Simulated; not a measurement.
# SnF4: an energy map of one atom

This session takes SnF4 and sets out to map the energy of atom 4 (F) over a plane.

Method: DFT LDA, scalar-relativistic, plane waves, PAW.

## (1) The system as given

It takes space group I4/mmm (No. 139, tetragonal). Conventional cell: a = 4.050 Å, b = 4.050 Å, c = 7.930 Å, α = 90.00°, β = 90.00°, γ = 90.00°. Sn (site symmetry 4/mmm) is surrounded by 6 F at 1.88 to 2.02 Å. F (site symmetry 4mm) has 1 Sn at 1.88 Å as nearest neighbours. Around F (site symmetry mmm) lie 2 Sn at 2.02 Å.

Coordinates:

```
CELL_PARAMETERS angstrom
-2.02500 2.02500 3.96500
2.02500 -2.02500 3.96500
2.02500 2.02500 -3.96500
ATOMIC_POSITIONS crystal
Sn 0.00000 0.00000 0.00000
F 0.23700 0.23700 0.00000
F 0.76300 0.76300 0.00000
F 0.50000 0.00000 0.50000
F 0.00000 0.50000 0.50000
```

The structure comes from the Crystallography Open Database.

## (2) Quick check of gap, pressure and forces

input.yaml reads:

```yaml
crystal:
  lattice:
    - [-2.025, 2.025, 3.965]
    - [2.025, -2.025, 3.965]
    - [2.025, 2.025, -3.965]
  atoms:
    - { symbol: Sn, position: [0.0, 0.0, 0.0] }
    - { symbol: F, position: [0.237, 0.237, 0.0] }
    - { symbol: F, position: [0.763, 0.763, 0.0] }
    - { symbol: F, position: [0.5, 0.0, 0.5] }
    - { symbol: F, position: [0.0, 0.5, 0.5] }
basis:
  ecutwfc: 420
kpoints:
  mp_grid: { grid: [6, 6, 6] }
hamiltonian:
  xc: lda
scf:
  occupations: { method: gaussian, width: 0.1 }
output:
  forces: true
  stress: true
  eigenvalues: true
```

Log, cut to the lines that bear on the results:

```text
Warning: RAYON_NUM_THREADS=1 ignored (pool sized by the plan → 1); use --threads N
[...]
Pseudopotentials: kind: paw
Pseudopotential: Sn, paw, valence charge 14, recommended cutoff 420 eV (normal), Sn.paw
Pseudopotential: F, paw, valence charge 7, recommended cutoff 420 eV (normal), F.paw
Functional definition: SPW92
[...]
Crystal: 5 atoms, lattice volume = 65.036 Å³
Basis set: ecut = 420 eV, 1273 PW (Γ)
Bands: 26, of which v1, the nominal top of the filled ones, is band 21 counted from 1 (20 counted from 0)
Symmetry: 16 space group operations
Space group: I4/mmm (ITA 139), of the structure as read, at distance tolerance 4.0e-5 Å
k-points: 30 of 216
[...]
SCF iter   1: F=—  HF=-9055.205870 eV  |F-HF|=—  |Δ(HF+E_count)|=         —  Δρ=2.11e-2  dr2=1.99e-1  ethr=1.77e-3  ⟨swp⟩=6.1  Hψ=3763  notcnv=0
[...]
SCF iter   7: F=-9055.144513 eV  HF=-9055.144513 eV  |F-HF|=3.97e-9  |Δ(HF+E_count)|=   2.47e-8  Δρ=4.67e-6  dr2=7.27e-9  ethr=2.38e-10  ⟨swp⟩=5.3  Hψ=3057  notcnv=0
[...]
SCF converged after 7 iterations
Free energy (F): -9055.144513 eV
[...]
E sigma→0 (E₀):  -9055.144513 eV
Fermi energy:    3.959210 eV
[...]
--- Forces (eV/Å), atoms counted from 1 ---
  atom   1  Sn     0.00000000     0.00000000    -0.00000000
  atom   2  F      0.00000000     0.00000000     0.06036389
  atom   3  F      0.00000000     0.00000000    -0.06036389
  atom   4  F     -0.00000000     0.00000000     0.00000000
  atom   5  F      0.00000000     0.00000000     0.00000000
[...]
--- Stress (GPa, compression-positive) ---
       -0.607736       0.000000       0.000000
        0.000000      -0.607736       0.000000
        0.000000      -0.000000      -1.407486
  P = ⅓ Tr σ = -0.8743 GPa (-8.743 kbar)
--- Band table (eV; the first three rows and the last of 30) ---
  k-point 0: bands = ["-19.7352", "-19.6100", "-18.9907", "-17.2261", "-16.6534", "-16.5374", "-16.5374", "-15.1868", "-14.5998", "-3.1273", "-3.1273", "-1.6292", "-0.8600", "0.1829", "0.1829", "0.2327", "1.0467", "1.0467", "1.0521", "2.0488", "2.0488", "5.6212", "13.6513", "14.8065", "14.8065"]
[...]
```

Wall time 1.5 s (1 thread of an x86-64 CPU, shared host); peak memory 0.46 GiB.

The cell is taken as given, not relaxed at this level.

## (3) The reference: the undisturbed cell on the scan's mesh

Changes to input.yaml since step 2:

```diff
@@ -14,3 +14,3 @@
 kpoints:
-  mp_grid: { grid: [6, 6, 6] }
+  mp_grid: { grid: [8, 8, 8] }
 hamiltonian:
@@ -18,3 +18,3 @@
 scf:
-  occupations: { method: gaussian, width: 0.1 }
+  occupations: { method: gaussian, width: 0.05 }
 output:
```

Log, cut to the lines that bear on the results:

```text
Warning: RAYON_NUM_THREADS=1 ignored (pool sized by the plan → 1); use --threads N
[...]
[... 4 set-up lines as earlier in the session ...]
[...]
Crystal: 5 atoms, lattice volume = 65.036 Å³
Basis set: ecut = 420 eV, 1273 PW (Γ)
Bands: 26, of which v1, the nominal top of the filled ones, is band 21 counted from 1 (20 counted from 0)
[... 2 set-up lines as earlier in the session ...]
k-points: 59 of 512
[...]
SCF iter   1: F=—  HF=-9055.205802 eV  |F-HF|=—  |Δ(HF+E_count)|=         —  Δρ=2.11e-2  dr2=1.99e-1  ethr=1.77e-3  ⟨swp⟩=6.2  Hψ=7435  notcnv=0
[...]
SCF iter   7: F=-9055.144591 eV  HF=-9055.144591 eV  |F-HF|=2.70e-9  |Δ(HF+E_count)|=   2.60e-8  Δρ=4.34e-6  dr2=5.71e-9  ethr=2.38e-10  ⟨swp⟩=5.3  Hψ=5964  notcnv=0
[...]
SCF converged after 7 iterations
Free energy (F): -9055.144591 eV
[...]
E sigma→0 (E₀):  -9055.144591 eV
Fermi energy:    3.958437 eV
[...]
--- Forces (eV/Å), atoms counted from 1 ---
  atom   1  Sn     0.00000000     0.00000000    -0.00000000
  atom   2  F      0.00000000     0.00000000     0.06038129
  atom   3  F      0.00000000     0.00000000    -0.06038129
  atom   4  F     -0.00000000     0.00000000     0.00000000
  atom   5  F      0.00000000     0.00000000     0.00000000
[...]
--- Stress (GPa, compression-positive) ---
       -0.610140       0.000000       0.000000
        0.000000      -0.610140       0.000000
       -0.000000      -0.000000      -1.405501
  P = ⅓ Tr σ = -0.8753 GPa (-8.753 kbar)
--- Band table (eV; the first three rows and the last of 59) ---
  k-point 0: bands = ["-19.7352", "-19.6100", "-18.9907", "-17.2261", "-16.6534", "-16.5374", "-16.5374", "-15.1868", "-14.5998", "-3.1273", "-3.1273", "-1.6292", "-0.8600", "0.1829", "0.1829", "0.2327", "1.0468", "1.0468", "1.0521", "2.0488", "2.0488", "5.6212", "13.6513", "14.8065", "14.8065"]
[...]
```

It took 2.6 s on 1 thread of an x86-64 CPU, shared host; peak memory 0.49 GiB.

The reference gives a free energy of -9055.1446 eV, pressure -0.88 GPa, largest force 0.060 eV/Å and gap on the mesh 3.33 eV.

## (4) The scan: an energy map of one atom

Atom 4 (F) is moved by p along (0.707, 0.707, 0.000) and q along (0.000, 0.000, 1.000) (Å), all else fixed; its images in the other cells move with it. Points alike by symmetry are run once.

## (5) Point p = -0.200, q = -0.200

Changes to input.yaml since step 3:

```diff
@@ -9,3 +9,3 @@
     - { symbol: F, position: [0.763, 0.763, 0.0] }
-    - { symbol: F, position: [0.5, 0.0, 0.5] }
+    - { symbol: F, position: [0.4398604656, -0.0601395344, 0.4301622932] }
     - { symbol: F, position: [0.0, 0.5, 0.5] }
```

Log, cut to the lines that bear on the results:

```text
Warning: RAYON_NUM_THREADS=1 ignored (pool sized by the plan → 1); use --threads N
[...]
[... 4 set-up lines as earlier in the session ...]
[...]
Crystal: 5 atoms, lattice volume = 65.036 Å³
Basis set: ecut = 420 eV, 1273 PW (Γ)
Bands: 26, of which v1, the nominal top of the filled ones, is band 21 counted from 1 (20 counted from 0)
Symmetry: 1 space group operations
Space group: P1 (ITA 1), of the structure as read, at distance tolerance 4.0e-5 Å
k-points: 260 of 512 (time reversal used)
[...]
SCF iter   1: F=—  HF=-9054.961631 eV  |F-HF|=—  |Δ(HF+E_count)|=         —  Δρ=2.10e-2  dr2=1.97e-1  ethr=1.77e-3  ⟨swp⟩=6.1  Hψ=33097  notcnv=0
[...]
SCF iter   7: F=-9054.901529 eV  HF=-9054.901529 eV  |F-HF|=2.33e-8  |Δ(HF+E_count)|=   8.44e-9  Δρ=8.50e-6  dr2=2.90e-8  ethr=2.38e-10  ⟨swp⟩=6.0  Hψ=27095  notcnv=0
[...]
SCF converged after 7 iterations
Free energy (F): -9054.901529 eV
[...]
E sigma→0 (E₀):  -9054.901529 eV
Fermi energy:    3.947672 eV
[...]
--- Forces (eV/Å), atoms counted from 1 ---
  atom   1  Sn     0.05589197    -1.96070309     0.02781314
  atom   2  F     -0.02296615    -0.17689179    -0.11650193
  atom   3  F      0.03604200    -0.35060535    -0.33580820
  atom   4  F      0.15391281     2.69979763     0.39393201
  atom   5  F     -0.22293759    -0.21169399     0.03047359
[...]
--- Stress (GPa, compression-positive) ---
       -0.212263      -0.630455       0.027977
       -0.630453       3.689984      -0.592021
        0.027978      -0.592023      -0.866179
  P = ⅓ Tr σ = 0.8705 GPa (8.705 kbar)
--- Band table (eV; the first three rows and the last of 260) ---
[... band rows left out ...]
[...]
```

Wall time 19 s (1 thread of an x86-64 CPU, shared host); peak memory 0.76 GiB.

## (6) Point p = -0.200, q = 0.000

Changes to input.yaml since step 5:

```diff
@@ -9,3 +9,3 @@
     - { symbol: F, position: [0.763, 0.763, 0.0] }
-    - { symbol: F, position: [0.4398604656, -0.0601395344, 0.4301622932] }
+    - { symbol: F, position: [0.4650811466, -0.0349188534, 0.4301622932] }
     - { symbol: F, position: [0.0, 0.5, 0.5] }
```

Log, cut to the lines that bear on the results:

```text
Warning: RAYON_NUM_THREADS=1 ignored (pool sized by the plan → 1); use --threads N
[...]
[... 4 set-up lines as earlier in the session ...]
[...]
Crystal: 5 atoms, lattice volume = 65.036 Å³
Basis set: ecut = 420 eV, 1273 PW (Γ)
Bands: 26, of which v1, the nominal top of the filled ones, is band 21 counted from 1 (20 counted from 0)
Symmetry: 2 space group operations
Space group: Cm (ITA 8), of the structure as read, at distance tolerance 4.0e-5 Å
k-points: 150 of 512 (time reversal used)
[...]
SCF iter   1: F=—  HF=-9054.999482 eV  |F-HF|=—  |Δ(HF+E_count)|=         —  Δρ=2.11e-2  dr2=1.98e-1  ethr=1.77e-3  ⟨swp⟩=6.1  Hψ=19138  notcnv=0
[...]
SCF iter   8: F=-9054.938925 eV  HF=-9054.938925 eV  |F-HF|=2.35e-9  |Δ(HF+E_count)|=   2.52e-8  Δρ=3.35e-6  dr2=3.74e-9  ethr=2.38e-10  ⟨swp⟩=4.9  Hψ=13056  notcnv=0
[...]
SCF converged after 8 iterations
Free energy (F): -9054.938925 eV
[...]
E sigma→0 (E₀):  -9054.938925 eV
Fermi energy:    3.949222 eV
[...]
--- Forces (eV/Å), atoms counted from 1 ---
  atom   1  Sn     0.08071840    -2.14835150     0.00000000
  atom   2  F      0.00979790    -0.24907709     0.10173547
  atom   3  F      0.00979790    -0.24907709    -0.10173547
  atom   4  F      0.12415164     2.86328063     0.00000000
  atom   5  F     -0.22446829    -0.21678678     0.00000000
[...]
--- Stress (GPa, compression-positive) ---
       -0.362577      -0.673743       0.000000
       -0.673743       4.702027       0.000000
        0.000000       0.000000      -0.951252
  P = ⅓ Tr σ = 1.1294 GPa (11.294 kbar)
--- Band table (eV; the first three rows and the last of 150) ---
[... band rows left out ...]
[...]
```

Wall time 13 s (1 thread of an x86-64 CPU, shared host); peak memory 0.63 GiB.

## (7) p = 0.000, q = -0.200

Changes to input.yaml since step 6:

```diff
@@ -9,3 +9,3 @@
     - { symbol: F, position: [0.763, 0.763, 0.0] }
-    - { symbol: F, position: [0.4650811466, -0.0349188534, 0.4301622932] }
+    - { symbol: F, position: [0.474779319, -0.025220681, 0.5] }
     - { symbol: F, position: [0.0, 0.5, 0.5] }
```

Log, cut to the lines that bear on the results:

```text
[...]
SCF converged after 8 iterations
Free energy (F): -9055.098168 eV
[...]
E sigma→0 (E₀):  -9055.098168 eV
Fermi energy:    3.956593 eV
[...]
--- Forces (eV/Å), atoms counted from 1 ---
  atom   1  Sn     0.00000000     0.00000000    -0.08465407
  atom   2  F      0.00000000     0.00000000    -0.14304717
  atom   3  F      0.00000000     0.00000000    -0.27813366
  atom   4  F      0.00000000     0.00000000     0.47959584
  atom   5  F      0.00000000     0.00000000     0.02623160
[...]
--- Stress (GPa, compression-positive) ---
       -0.445781       0.000000       0.000000
        0.000000      -1.329846       0.000000
        0.000000       0.000000      -1.387943
  P = ⅓ Tr σ = -1.0545 GPa (-10.545 kbar)
--- Band table (eV; the first three rows and the last of 95) ---
  k-point 0: bands = ["-19.7011", "-19.5238", "-18.9981", "-17.2208", "-16.6515", "-16.5462", "-16.5375", "-15.2111", "-14.6035", "-3.1178", "-2.9753", "-1.6326", "-0.8574", "0.1824", "0.2216", "0.2789", "1.0458", "1.0695", "1.0877", "2.0569", "2.0838", "5.6085", "13.6271", "14.5753", "14.7556"]
[...]
```

Run time: 7.8 s. Hardware: 1 thread of an x86-64 CPU, shared host; peak memory 0.57 GiB.

## (8) At p = -0.200, q = -0.100

Changes to input.yaml since step 7:

```diff
@@ -9,3 +9,3 @@
     - { symbol: F, position: [0.763, 0.763, 0.0] }
-    - { symbol: F, position: [0.474779319, -0.025220681, 0.5] }
+    - { symbol: F, position: [0.4524708061, -0.0475291939, 0.4301622932] }
     - { symbol: F, position: [0.0, 0.5, 0.5] }
```

Log, cut to the lines that bear on the results:

```text
Warning: RAYON_NUM_THREADS=1 ignored (pool sized by the plan → 1); use --threads N
[...]
[... 4 set-up lines as earlier in the session ...]
[...]
Crystal: 5 atoms, lattice volume = 65.036 Å³
Basis set: ecut = 420 eV, 1273 PW (Γ)
Bands: 26, of which v1, the nominal top of the filled ones, is band 21 counted from 1 (20 counted from 0)
[... 2 set-up lines as earlier in the session ...]
k-points: 260 of 512 (time reversal used)
[...]
SCF iter   1: F=—  HF=-9054.990383 eV  |F-HF|=—  |Δ(HF+E_count)|=         —  Δρ=2.10e-2  dr2=1.98e-1  ethr=1.77e-3  ⟨swp⟩=6.1  Hψ=33175  notcnv=0
[...]
SCF iter   7: F=-9054.929956 eV  HF=-9054.929956 eV  |F-HF|=6.50e-8  |Δ(HF+E_count)|=  7.28e-11  Δρ=1.35e-5  dr2=7.39e-8  ethr=2.38e-10  ⟨swp⟩=6.1  Hψ=27725  notcnv=0
[...]
SCF converged after 7 iterations
Free energy (F): -9054.929956 eV
[...]
E sigma→0 (E₀):  -9054.929956 eV
Fermi energy:    3.948835 eV
[...]
--- Forces (eV/Å), atoms counted from 1 ---
  atom   1  Sn     0.07433554    -2.10025145     0.02569537
  atom   2  F     -0.00526803    -0.21024113    -0.00781967
  atom   3  F      0.02331017    -0.29521436    -0.21525432
  atom   4  F      0.13164277     2.82110033     0.18192996
  atom   5  F     -0.22408058    -0.21552260     0.01540234
[...]
--- Stress (GPa, compression-positive) ---
       -0.326003      -0.662412       0.016017
       -0.662410       4.439022      -0.333334
        0.016017      -0.333335      -0.927442
  P = ⅓ Tr σ = 1.0619 GPa (10.619 kbar)
--- Band table (eV; the first three rows and the last of 260) ---
[... band rows left out ...]
[...]
```

It took 19 s on 1 thread of an x86-64 CPU, shared host; peak memory 0.75 GiB.

## (9) At p = -0.100, q = -0.200

Changes to input.yaml since step 8:

```diff
@@ -9,3 +9,3 @@
     - { symbol: F, position: [0.763, 0.763, 0.0] }
-    - { symbol: F, position: [0.4524708061, -0.0475291939, 0.4301622932] }
+    - { symbol: F, position: [0.4573198923, -0.0426801077, 0.4650811466] }
     - { symbol: F, position: [0.0, 0.5, 0.5] }
```

Log, cut to the lines that bear on the results:

```text
Warning: RAYON_NUM_THREADS=1 ignored (pool sized by the plan → 1); use --threads N
[...]
[... 4 set-up lines as earlier in the session ...]
[...]
Crystal: 5 atoms, lattice volume = 65.036 Å³
Basis set: ecut = 420 eV, 1273 PW (Γ)
Bands: 26, of which v1, the nominal top of the filled ones, is band 21 counted from 1 (20 counted from 0)
[... 2 set-up lines as earlier in the session ...]
k-points: 260 of 512 (time reversal used)
[...]
SCF iter   1: F=—  HF=-9055.110490 eV  |F-HF|=—  |Δ(HF+E_count)|=         —  Δρ=2.10e-2  dr2=1.98e-1  ethr=1.77e-3  ⟨swp⟩=6.1  Hψ=32823  notcnv=0
[...]
SCF iter   7: F=-9055.049987 eV  HF=-9055.049987 eV  |F-HF|=8.57e-8  |Δ(HF+E_count)|=   4.89e-9  Δρ=1.52e-5  dr2=9.50e-8  ethr=2.38e-10  ⟨swp⟩=6.1  Hψ=28047  notcnv=0
[...]
SCF converged after 7 iterations
Free energy (F): -9055.049987 eV
[...]
E sigma→0 (E₀):  -9055.049987 eV
Fermi energy:    3.954274 eV
[...]
--- Forces (eV/Å), atoms counted from 1 ---
  atom   1  Sn    -0.00372033    -0.89761298    -0.05732517
  atom   2  F     -0.01187706    -0.09017310    -0.13624202
  atom   3  F      0.01685909    -0.17718317    -0.29272061
  atom   4  F      0.10441151     1.26769794     0.45896578
  atom   5  F     -0.10570384    -0.10274326     0.02723635
[...]
--- Stress (GPa, compression-positive) ---
       -0.393342      -0.144308       0.005100
       -0.144307      -0.071031      -0.253084
        0.005100      -0.253085      -1.256296
  P = ⅓ Tr σ = -0.5736 GPa (-5.736 kbar)
--- Band table (eV; the first three rows and the last of 260) ---
[... band rows left out ...]
[...]
```

Wall time 19 s (1 thread of an x86-64 CPU, shared host); peak memory 0.76 GiB.

## (10) p = -0.100, q = 0.000

Changes to input.yaml since step 9:

```diff
@@ -9,3 +9,3 @@
     - { symbol: F, position: [0.763, 0.763, 0.0] }
-    - { symbol: F, position: [0.4573198923, -0.0426801077, 0.4650811466] }
+    - { symbol: F, position: [0.4825405733, -0.0174594267, 0.4650811466] }
     - { symbol: F, position: [0.0, 0.5, 0.5] }
```

Log, cut to the lines that bear on the results:

```text
[...]
SCF converged after 7 iterations
Free energy (F): -9055.094234 eV
[...]
E sigma→0 (E₀):  -9055.094234 eV
Fermi energy:    3.956033 eV
[...]
--- Forces (eV/Å), atoms counted from 1 ---
  atom   1  Sn     0.00634274    -0.98481123     0.00000000
  atom   2  F      0.00420119    -0.12653386     0.07086393
  atom   3  F      0.00420119    -0.12653386    -0.07086393
  atom   4  F      0.09137726     1.34306062     0.00000000
  atom   5  F     -0.10619040    -0.10522231     0.00000000
[...]
--- Stress (GPa, compression-positive) ---
       -0.554978      -0.154274       0.000000
       -0.154274       0.720986       0.000000
        0.000000       0.000000      -1.290322
  P = ⅓ Tr σ = -0.3748 GPa (-3.748 kbar)
--- Band table (eV; the first three rows and the last of 150) ---
  k-point 0: bands = ["-19.7592", "-19.6257", "-18.9873", "-17.2248", "-16.6491", "-16.5323", "-16.5295", "-15.1718", "-14.5915", "-3.1279", "-3.1165", "-1.6345", "-0.8643", "0.1861", "0.1953", "0.2263", "0.9905", "1.0474", "1.1178", "2.0485", "2.0514", "5.6153", "13.6233", "14.7954", "14.8383"]
[...]
```

Run time: 11 s. Hardware: 1 thread of an x86-64 CPU, shared host; peak memory 0.63 GiB.

## (11) At p = 0.000, q = -0.100

Changes to input.yaml since step 10:

```diff
@@ -9,3 +9,3 @@
     - { symbol: F, position: [0.763, 0.763, 0.0] }
-    - { symbol: F, position: [0.4825405733, -0.0174594267, 0.4650811466] }
+    - { symbol: F, position: [0.4873896595, -0.0126103405, 0.5] }
     - { symbol: F, position: [0.0, 0.5, 0.5] }
```

Log, cut to the lines that bear on the results:

```text
[...]
SCF converged after 7 iterations
Free energy (F): -9055.133277 eV
[...]
E sigma→0 (E₀):  -9055.133277 eV
Fermi energy:    3.957991 eV
[...]
--- Forces (eV/Å), atoms counted from 1 ---
  atom   1  Sn     0.00000000     0.00000000    -0.03365527
  atom   2  F      0.00000000     0.00000000    -0.04184409
  atom   3  F      0.00000000     0.00000000    -0.16607190
  atom   4  F      0.00000000     0.00000000     0.22824667
  atom   5  F      0.00000000     0.00000000     0.01324379
[...]
--- Stress (GPa, compression-positive) ---
       -0.569476       0.000000       0.000000
        0.000000      -0.798274       0.000000
        0.000000       0.000000      -1.399266
  P = ⅓ Tr σ = -0.9223 GPa (-9.223 kbar)
--- Band table (eV; the first three rows and the last of 95) ---
  k-point 0: bands = ["-19.7223", "-19.5925", "-18.9926", "-17.2248", "-16.6529", "-16.5398", "-16.5375", "-15.1930", "-14.6008", "-3.1247", "-3.0886", "-1.6301", "-0.8592", "0.1829", "0.1931", "0.2446", "1.0465", "1.0564", "1.0564", "2.0509", "2.0575", "5.6180", "13.6449", "14.7467", "14.7936"]
[...]
```

Run time: 7.5 s. Hardware: 1 thread of an x86-64 CPU, shared host; peak memory 0.56 GiB.

## (12) The scan collected

Energy above the undisturbed cell in eV/cell; points alike by symmetry are filled in, and a dash was not computed:

```csv
p \ q,-0.200,-0.100,0.000,0.100,0.200
-0.200,0.243,0.215,0.206,0.215,0.243
-0.100,0.095,–,0.050,–,0.095
0.000,0.046,0.011,0.000,0.011,0.046
0.100,0.095,–,0.050,–,0.095
0.200,0.243,0.215,0.206,0.215,0.243
```

Pressure in GPa:

```
 p \ q  -0.200  -0.100  0.000  0.100  0.200
-0.200     0.9     1.1    1.1    1.1    0.9
-0.100    -0.6       –   -0.4      –   -0.6
 0.000    -1.1    -0.9   -0.9   -0.9   -1.1
 0.100    -0.6       –   -0.4      –   -0.6
 0.200     0.9     1.1    1.1    1.1    0.9
```

Gap on the mesh in eV:

```
 p \ q  -0.200  -0.100  0.000  0.100  0.200
-0.200    3.27    3.29   3.30   3.29   3.27
-0.100    3.30       –   3.32      –   3.30
 0.000    3.30    3.32   3.33   3.32   3.30
 0.100    3.30       –   3.32      –   3.30
 0.200    3.27    3.29   3.30   3.29   3.27
```

## (13) Summary of results

| quantity | value |
| --- | --- |
| highest point | 0.243 eV/cell at (p, q) = (-0.200, -0.200) |
| lowest point away from the origin | 0.011 eV/cell at (0.000, -0.100) |

The undisturbed cell is the lowest computed point. Read as harmonic, the points at ±0.100 Å give force constants of 10.07 eV/Å² along p and 2.26 eV/Å² along q: the atom moves more easily along q. The gap on the mesh runs from 3.27 to 3.33 eV over the map.
